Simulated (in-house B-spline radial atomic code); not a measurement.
# Th²⁵⁺: binding energies from hole states

Aim: binding energies of the shells of Th²⁵⁺, from runs with electrons taken out, set against the orbital energies of the parent.

Program: in-house B-spline radial atomic code version 1. Level of theory: Dirac-Hartree-Fock, average of configuration, Fermi nucleus, basis-set limit. These are calculated values, not measurements, unless marked.

## (1) What is computed

| Item | Value |
| --- | --- |
| element | thorium (Z = 90) |
| charge | +25 |
| electrons | 65 |
| configuration | [Kr] 4d10 4f14 5s2 5p3 |
| Hamiltonian | Dirac-Coulomb |
| nucleus | Fermi, rms radius 5.785 fm |

Outer shells as boxes (Hund's rule):

[Kr] 4d10 4f14 5s2 5p3
```
[Kr] core
4d [↑↓][↑↓][↑↓][↑↓][↑↓]
4f [↑↓][↑↓][↑↓][↑↓][↑↓][↑↓][↑↓]
5s [↑↓]
5p [↑ ][↑ ][↑ ]
```

The boxes draw the filling by Hund's rule, which heavy ions in jj coupling don't follow; these runs average over all states of the configuration.

Settings of the run:

```ini
Z = 90
electrons = 65.0
configuration = [Kr] 4d10 4f14 5s2 5p3
hamiltonian = dirac
method = hf
spin_polarised = False
nucleus = fermi
rms_radius = 5.7848
mass_number = 232
atomic_mass = 232.038053606
speed_of_light = 137.035999084
```

The reference is known from an earlier run: -26259.950414 hartree in all. Up to eight levels, counted from the top:

| orbital | occupation | energy (eV) | <r> (bohr) |
| --- | --- | --- | --- |
| 4p3/2 | 4 | -1594.56 | 0.3622 |
| 4d3/2 | 4 | -1338.88 | 0.3588 |
| 4d5/2 | 6 | -1299.25 | 0.3690 |
| 4f5/2 | 6 | -964.93 | 0.3560 |
| 4f7/2 | 8 | -954.80 | 0.3609 |
| 5s1/2 | 2 | -850.17 | 0.6551 |
| 5p1/2 | 1 | -785.84 | 0.6718 |
| 5p3/2 | 2 | -726.35 | 0.7250 |

## (2) The 3p3/2 hole

In configurations, a minus sign after the shell means j = l − 1/2 and a plus sign j = l + 1/2; the count of electrons follows.

Settings: those of step 1 with these lines changed.

```diff
@@ -1,4 +1,4 @@
 Z = 90
-electrons = 65.0
-configuration = [Kr] 4d10 4f14 5s2 5p3
+electrons = 64.0
+configuration = 1s2 2s2 2p6 3s2 3p-2 3p+3 3d10 4s2 4p6 4d10 4f14 5s2 5p3
 hamiltonian = dirac
```

Main fields of the result record, rounded:

```text
{
  "status": "converged",
  "iterations": 9,
  "energy [hartree]": {"total": -26087.1636359, "kinetic": 31600.8777385, "nuclear": -65341.5570857, "coulomb": 8066.12127386, "exact_exchange": -412.605562512},
  "breit [hartree]": {"gaunt": 38.11495, "retardation": -3.988746, "frequency_dependence": -0.8586951},
  "qed [hartree]": {"self_energy": 30.77846, "uehling": -7.4374, "wichmann_kroll": 0.3859799},
  "recoil [hartree]": 0.03583637,
  "total_with_corrections [hartree]": -26030.1332466,
  "orbitals [hartree, bohr; first row names the columns]": [
    ["name", "occ", "eps", "<r>"],
    ["1s1/2", 2.0, -4088.1035, 0.014103],
    ["2s1/2", 2.0, -787.01489, 0.058401],
    ["2p1/2", 2.0, -758.68725, 0.047482],
    ["2p3/2", 4.0, -631.95939, 0.057428],
    ["3s1/2", 2.0, -219.35192, 0.1514],
    ["3p1/2", 2.0, -206.87652, 0.14247],
    ["3p3/2", 3.0, -177.42883, 0.16061],
    ["3d3/2", 4.0, -157.19864, 0.13832],
    ["3d5/2", 6.0, -150.9795, 0.14354],
    ["4s1/2", 2.0, -74.740868, 0.32742],
    ["4p1/2", 2.0, -68.918675, 0.32609],
    ["4p3/2", 4.0, -60.967528, 0.35853],
    ["4d3/2", 4.0, -51.652694, 0.35431],
    ["4d5/2", 6.0, -50.141946, 0.36436],
    ["4f5/2", 6.0, -37.929664, 0.34819],
    ["4f7/2", 8.0, -37.505979, 0.35327],
    ["5s1/2", 2.0, -32.84677, 0.64591],
    ["5p1/2", 1.0, -30.462993, 0.66108],
    ["5p3/2", 2.0, -28.175095, 0.71303]
  ],
  "sum_r [bohr^k]": {"-1": 726.1412, "1": 17.59254, "2": 7.564357},
  "energy_minus_base [hartree]": 172.786778,
  "energy_minus_base_with_corrections [hartree]": 172.393593
}
```

Wall time 0.92 s (1 thread, shared host).

energy_minus_base is the energy less that of the reference run.

## (3) The 3d3/2 hole

Settings: those of step 2 with these lines changed.

```diff
@@ -2,3 +2,3 @@
 electrons = 64.0
-configuration = 1s2 2s2 2p6 3s2 3p-2 3p+3 3d10 4s2 4p6 4d10 4f14 5s2 5p3
+configuration = 1s2 2s2 2p6 3s2 3p6 3d-3 3d+6 4s2 4p6 4d10 4f14 5s2 5p3
 hamiltonian = dirac
```

Results of the run:

```text
{
  "status": "converged",
  "iterations": 9,
  "energy [hartree]": {"total": -26107.7617684, "kinetic": 31624.3653626, "nuclear": -65373.2275099, "coulomb": 8054.39939847, "exact_exchange": -413.299019593},
  "breit [hartree]": {"gaunt": 38.23674, "retardation": -4.026243, "frequency_dependence": -0.9002476},
  "qed [hartree]": {"self_energy": 30.85065, "uehling": -7.438, "wichmann_kroll": 0.3860528},
  "recoil [hartree]": 0.03609102,
  "total_with_corrections [hartree]": -26050.6167216,
  "orbitals [hartree, bohr; first row names the columns]": [
    ["name", "occ", "eps", "<r>"],
    ["1s1/2", 2.0, -4088.0046, 0.014104],
    ["2s1/2", 2.0, -787.6168, 0.058402],
    ["2p1/2", 2.0, -758.96451, 0.047478],
    ["2p3/2", 4.0, -632.71556, 0.057385],
    ["3s1/2", 2.0, -219.9896, 0.15128],
    ["3p1/2", 2.0, -206.87226, 0.14241],
    ["3p3/2", 4.0, -177.67428, 0.15995],
    ["3d3/2", 3.0, -157.59137, 0.13887],
    ["3d5/2", 6.0, -151.61742, 0.14334],
    ["4s1/2", 2.0, -74.80106, 0.32719],
    ["4p1/2", 2.0, -68.936345, 0.32596],
    ["4p3/2", 4.0, -61.052972, 0.35862],
    ["4d3/2", 4.0, -51.640831, 0.35365],
    ["4d5/2", 6.0, -50.206167, 0.36388],
    ["4f5/2", 6.0, -37.870041, 0.34863],
    ["4f7/2", 8.0, -37.553953, 0.35255],
    ["5s1/2", 2.0, -32.862164, 0.64563],
    ["5p1/2", 1.0, -30.469446, 0.66091],
    ["5p3/2", 2.0, -28.197641, 0.71246]
  ],
  "sum_r [bohr^k]": {"-1": 726.4931, "1": 17.60134, "2": 7.561402},
  "energy_minus_base [hartree]": 152.188646,
  "energy_minus_base_with_corrections [hartree]": 151.910118
}
```

Run time: 0.92 s. Hardware: 1 thread, shared host.

## (4) The 3d5/2 hole

Settings: those of step 3 with these lines changed.

```diff
@@ -2,3 +2,3 @@
 electrons = 64.0
-configuration = 1s2 2s2 2p6 3s2 3p6 3d-3 3d+6 4s2 4p6 4d10 4f14 5s2 5p3
+configuration = 1s2 2s2 2p6 3s2 3p6 3d-4 3d+5 4s2 4p6 4d10 4f14 5s2 5p3
 hamiltonian = dirac
```

Results of the run:

```text
{
  "status": "converged",
  "iterations": 9,
  "energy [hartree]": {"total": -26113.7026673, "kinetic": 31642.4873204, "nuclear": -65401.2936493, "coulomb": 8058.64385725, "exact_exchange": -413.540195656},
  "breit [hartree]": {"gaunt": 38.33424, "retardation": -4.027491, "frequency_dependence": -0.8960859},
  "qed [hartree]": {"self_energy": 30.83528, "uehling": -7.437687, "wichmann_kroll": 0.3860374},
  "recoil [hartree]": 0.03607208,
  "total_with_corrections [hartree]": -26056.4722955,
  "orbitals [hartree, bohr; first row names the columns]": [
    ["name", "occ", "eps", "<r>"],
    ["1s1/2", 2.0, -4087.6872, 0.014104],
    ["2s1/2", 2.0, -787.37722, 0.058407],
    ["2p1/2", 2.0, -758.92897, 0.0475],
    ["2p3/2", 4.0, -632.3231, 0.057379],
    ["3s1/2", 2.0, -219.91896, 0.15131],
    ["3p1/2", 2.0, -207.22268, 0.14239],
    ["3p3/2", 4.0, -177.42954, 0.16003],
    ["3d3/2", 4.0, -157.5926, 0.13816],
    ["3d5/2", 5.0, -151.47992, 0.14417],
    ["4s1/2", 2.0, -74.790164, 0.32723],
    ["4p1/2", 2.0, -68.955746, 0.32591],
    ["4p3/2", 4.0, -61.030255, 0.35873],
    ["4d3/2", 4.0, -51.698038, 0.35401],
    ["4d5/2", 6.0, -50.154528, 0.36353],
    ["4f5/2", 6.0, -37.949501, 0.34783],
    ["4f7/2", 8.0, -37.493093, 0.35326],
    ["5s1/2", 2.0, -32.859238, 0.64568],
    ["5p1/2", 1.0, -30.472531, 0.66087],
    ["5p3/2", 2.0, -28.191709, 0.7126]
  ],
  "sum_r [bohr^k]": {"-1": 726.8049, "1": 17.59947, "2": 7.562429},
  "energy_minus_base [hartree]": 146.247747,
  "energy_minus_base_with_corrections [hartree]": 146.054544
}
```

It took 0.92 s on 1 thread, shared host.

## (5) The 4s hole

Settings: those of step 4 with these lines changed.

```diff
@@ -2,3 +2,3 @@
 electrons = 64.0
-configuration = 1s2 2s2 2p6 3s2 3p6 3d-4 3d+5 4s2 4p6 4d10 4f14 5s2 5p3
+configuration = 1s2 2s2 2p6 3s2 3p6 3d10 4s1 4p6 4d10 4f14 5s2 5p3
 hamiltonian = dirac
```

Results of the run:

```text
{
  "status": "converged",
  "iterations": 9,
  "energy [hartree]": {"total": -26187.964008, "kinetic": 31683.086483, "nuclear": -65583.1704735, "coulomb": 8128.87097791, "exact_exchange": -416.750995385},
  "breit [hartree]": {"gaunt": 38.46342, "retardation": -4.051088, "frequency_dependence": -0.8997564},
  "qed [hartree]": {"self_energy": 30.70699, "uehling": -7.405084, "wichmann_kroll": 0.3844255},
  "recoil [hartree]": 0.03573926,
  "total_with_corrections [hartree]": -26130.7293572,
  "orbitals [hartree, bohr; first row names the columns]": [
    ["name", "occ", "eps", "<r>"],
    ["1s1/2", 2.0, -4085.0978, 0.014104],
    ["2s1/2", 2.0, -784.60492, 0.05843],
    ["2p1/2", 2.0, -756.11245, 0.047507],
    ["2p3/2", 4.0, -629.68725, 0.057413],
    ["3s1/2", 2.0, -218.28955, 0.15184],
    ["3p1/2", 2.0, -205.44806, 0.14284],
    ["3p3/2", 4.0, -176.09525, 0.16054],
    ["3d3/2", 4.0, -155.67957, 0.13882],
    ["3d5/2", 6.0, -149.69224, 0.1441],
    ["4s1/2", 1.0, -74.490606, 0.32977],
    ["4p1/2", 2.0, -68.327266, 0.32764],
    ["4p3/2", 4.0, -60.517636, 0.36075],
    ["4d3/2", 4.0, -51.284302, 0.3565],
    ["4d5/2", 6.0, -49.805324, 0.3665],
    ["4f5/2", 6.0, -37.611997, 0.35168],
    ["4f7/2", 8.0, -37.229569, 0.35644],
    ["5s1/2", 2.0, -32.732426, 0.64686],
    ["5p1/2", 1.0, -30.374605, 0.66285],
    ["5p3/2", 2.0, -28.101991, 0.71461]
  ],
  "sum_r [bohr^k]": {"-1": 728.8252, "1": 17.52164, "2": 7.553446},
  "energy_minus_base [hartree]": 71.9864063,
  "energy_minus_base_with_corrections [hartree]": 71.7974827
}
```

Run time: 0.93 s. Hardware: 1 thread, shared host.

## (6) The 4p1/2 hole

Settings: those of step 5 with these lines changed.

```diff
@@ -2,3 +2,3 @@
 electrons = 64.0
-configuration = 1s2 2s2 2p6 3s2 3p6 3d10 4s1 4p6 4d10 4f14 5s2 5p3
+configuration = 1s2 2s2 2p6 3s2 3p6 3d10 4s2 4p-1 4p+4 4d10 4f14 5s2 5p3
 hamiltonian = dirac
```

Results of the run:

```text
{
  "status": "converged",
  "iterations": 14,
  "energy [hartree]": {"total": -26193.8813731, "kinetic": 31691.5222473, "nuclear": -65596.0251686, "coulomb": 8127.72606663, "exact_exchange": -417.104518402},
  "breit [hartree]": {"gaunt": 38.39171, "retardation": -4.043654, "frequency_dependence": -0.9014575},
  "qed [hartree]": {"self_energy": 30.81291, "uehling": -7.430108, "wichmann_kroll": 0.3855952},
  "recoil [hartree]": 0.03594257,
  "total_with_corrections [hartree]": -26136.6304269,
  "orbitals [hartree, bohr; first row names the columns]": [
    ["name", "occ", "eps", "<r>"],
    ["1s1/2", 2.0, -4085.273, 0.014103],
    ["2s1/2", 2.0, -784.71682, 0.058421],
    ["2p1/2", 2.0, -756.11273, 0.047512],
    ["2p3/2", 4.0, -629.76157, 0.05741],
    ["3s1/2", 2.0, -218.39004, 0.15169],
    ["3p1/2", 2.0, -205.375, 0.143],
    ["3p3/2", 4.0, -176.13286, 0.16053],
    ["3d3/2", 4.0, -155.67531, 0.13881],
    ["3d5/2", 6.0, -149.71773, 0.14409],
    ["4s1/2", 2.0, -74.188443, 0.3287],
    ["4p1/2", 1.0, -64.952957, 0.30884],
    ["4p3/2", 4.0, -60.673965, 0.36041],
    ["4d3/2", 4.0, -51.130408, 0.3568],
    ["4d5/2", 6.0, -49.858398, 0.36635],
    ["4f5/2", 6.0, -37.561863, 0.35176],
    ["4f7/2", 8.0, -37.25035, 0.35637],
    ["5s1/2", 2.0, -32.763013, 0.64739],
    ["5p1/2", 1.0, -34.120257, 0.68076],
    ["5p3/2", 2.0, -28.11067, 0.71462]
  ],
  "sum_r [bohr^k]": {"-1": 728.9685, "1": 17.52046, "2": 7.550393},
  "energy_minus_base [hartree]": 66.0690412,
  "energy_minus_base_with_corrections [hartree]": 65.896413
}
```

Run time: 1.2 s. Hardware: 1 thread, shared host.

## (7) The 4p3/2 hole

Settings: those of step 6 with these lines changed.

```diff
@@ -2,3 +2,3 @@
 electrons = 64.0
-configuration = 1s2 2s2 2p6 3s2 3p6 3d10 4s2 4p-1 4p+4 4d10 4f14 5s2 5p3
+configuration = 1s2 2s2 2p6 3s2 3p6 3d10 4s2 4p-2 4p+3 4d10 4f14 5s2 5p3
 hamiltonian = dirac
```

Results of the run:

```text
{
  "status": "converged",
  "iterations": 9,
  "energy [hartree]": {"total": -26201.528687, "kinetic": 31720.6469262, "nuclear": -65640.5118266, "coulomb": 8135.98069805, "exact_exchange": -417.644484618},
  "breit [hartree]": {"gaunt": 38.46641, "retardation": -4.044358, "frequency_dependence": -0.8872434},
  "qed [hartree]": {"self_energy": 30.81275, "uehling": -7.434644, "wichmann_kroll": 0.385868},
  "recoil [hartree]": 0.03583874,
  "total_with_corrections [hartree]": -26144.1940583,
  "orbitals [hartree, bohr; first row names the columns]": [
    ["name", "occ", "eps", "<r>"],
    ["1s1/2", 2.0, -4084.8928, 0.014104],
    ["2s1/2", 2.0, -784.49415, 0.058424],
    ["2p1/2", 2.0, -755.96504, 0.047507],
    ["2p3/2", 4.0, -629.50704, 0.057417],
    ["3s1/2", 2.0, -218.2163, 0.15172],
    ["3p1/2", 2.0, -205.31733, 0.14285],
    ["3p3/2", 4.0, -175.92015, 0.16073],
    ["3d3/2", 4.0, -155.53298, 0.13884],
    ["3d5/2", 6.0, -149.53399, 0.14412],
    ["4s1/2", 2.0, -74.120784, 0.3287],
    ["4p1/2", 2.0, -68.414559, 0.32768],
    ["4p3/2", 3.0, -60.646131, 0.35984],
    ["4d3/2", 4.0, -51.246925, 0.3567],
    ["4d5/2", 6.0, -49.673882, 0.36681],
    ["4f5/2", 6.0, -37.544295, 0.35222],
    ["4f7/2", 8.0, -37.132429, 0.35699],
    ["5s1/2", 2.0, -32.744397, 0.64783],
    ["5p1/2", 1.0, -30.364559, 0.66317],
    ["5p3/2", 2.0, -28.078923, 0.71606]
  ],
  "sum_r [bohr^k]": {"-1": 729.4629, "1": 17.50196, "2": 7.538855},
  "energy_minus_base [hartree]": 58.4217273,
  "energy_minus_base_with_corrections [hartree]": 58.3327816
}
```

It took 0.92 s on 1 thread, shared host.

## (8) Binding energies

| hole | ΔSCF (eV) | with Breit, QED, recoil (eV) | −ε of the parent (eV) | −ε less ΔSCF (eV) |
| --- | --- | --- | --- | --- |
| 3p3/2 | 4701.77 | 4691.07 | 4723.06 | 21.30 |
| 3d3/2 | 4141.26 | 4133.68 | 4165.93 | 24.66 |
| 3d5/2 | 3979.60 | 3974.35 | 4003.29 | 23.69 |
| 4s | 1958.85 | 1953.71 | 1964.74 | 5.89 |
| 4p1/2 | 1797.83 | 1793.13 | 1805.20 | 7.37 |
| 4p3/2 | 1589.74 | 1587.32 | 1594.56 | 4.82 |

**Reading.** Koopmans' values overshoot, as they freeze the orbitals; relaxation lowers the cost by 21.3 eV for 3p3/2 and 4.82 eV for 4p3/2. The spin-orbit splitting of the 3d hole is 159.34 eV with those corrections. Two partly filled shells share a symmetry and can mix in the average, which may lower the energy, in these hole states: 3p3/2; 4p1/2; 4p3/2. Values are for the free ion, measured from the vacuum level.
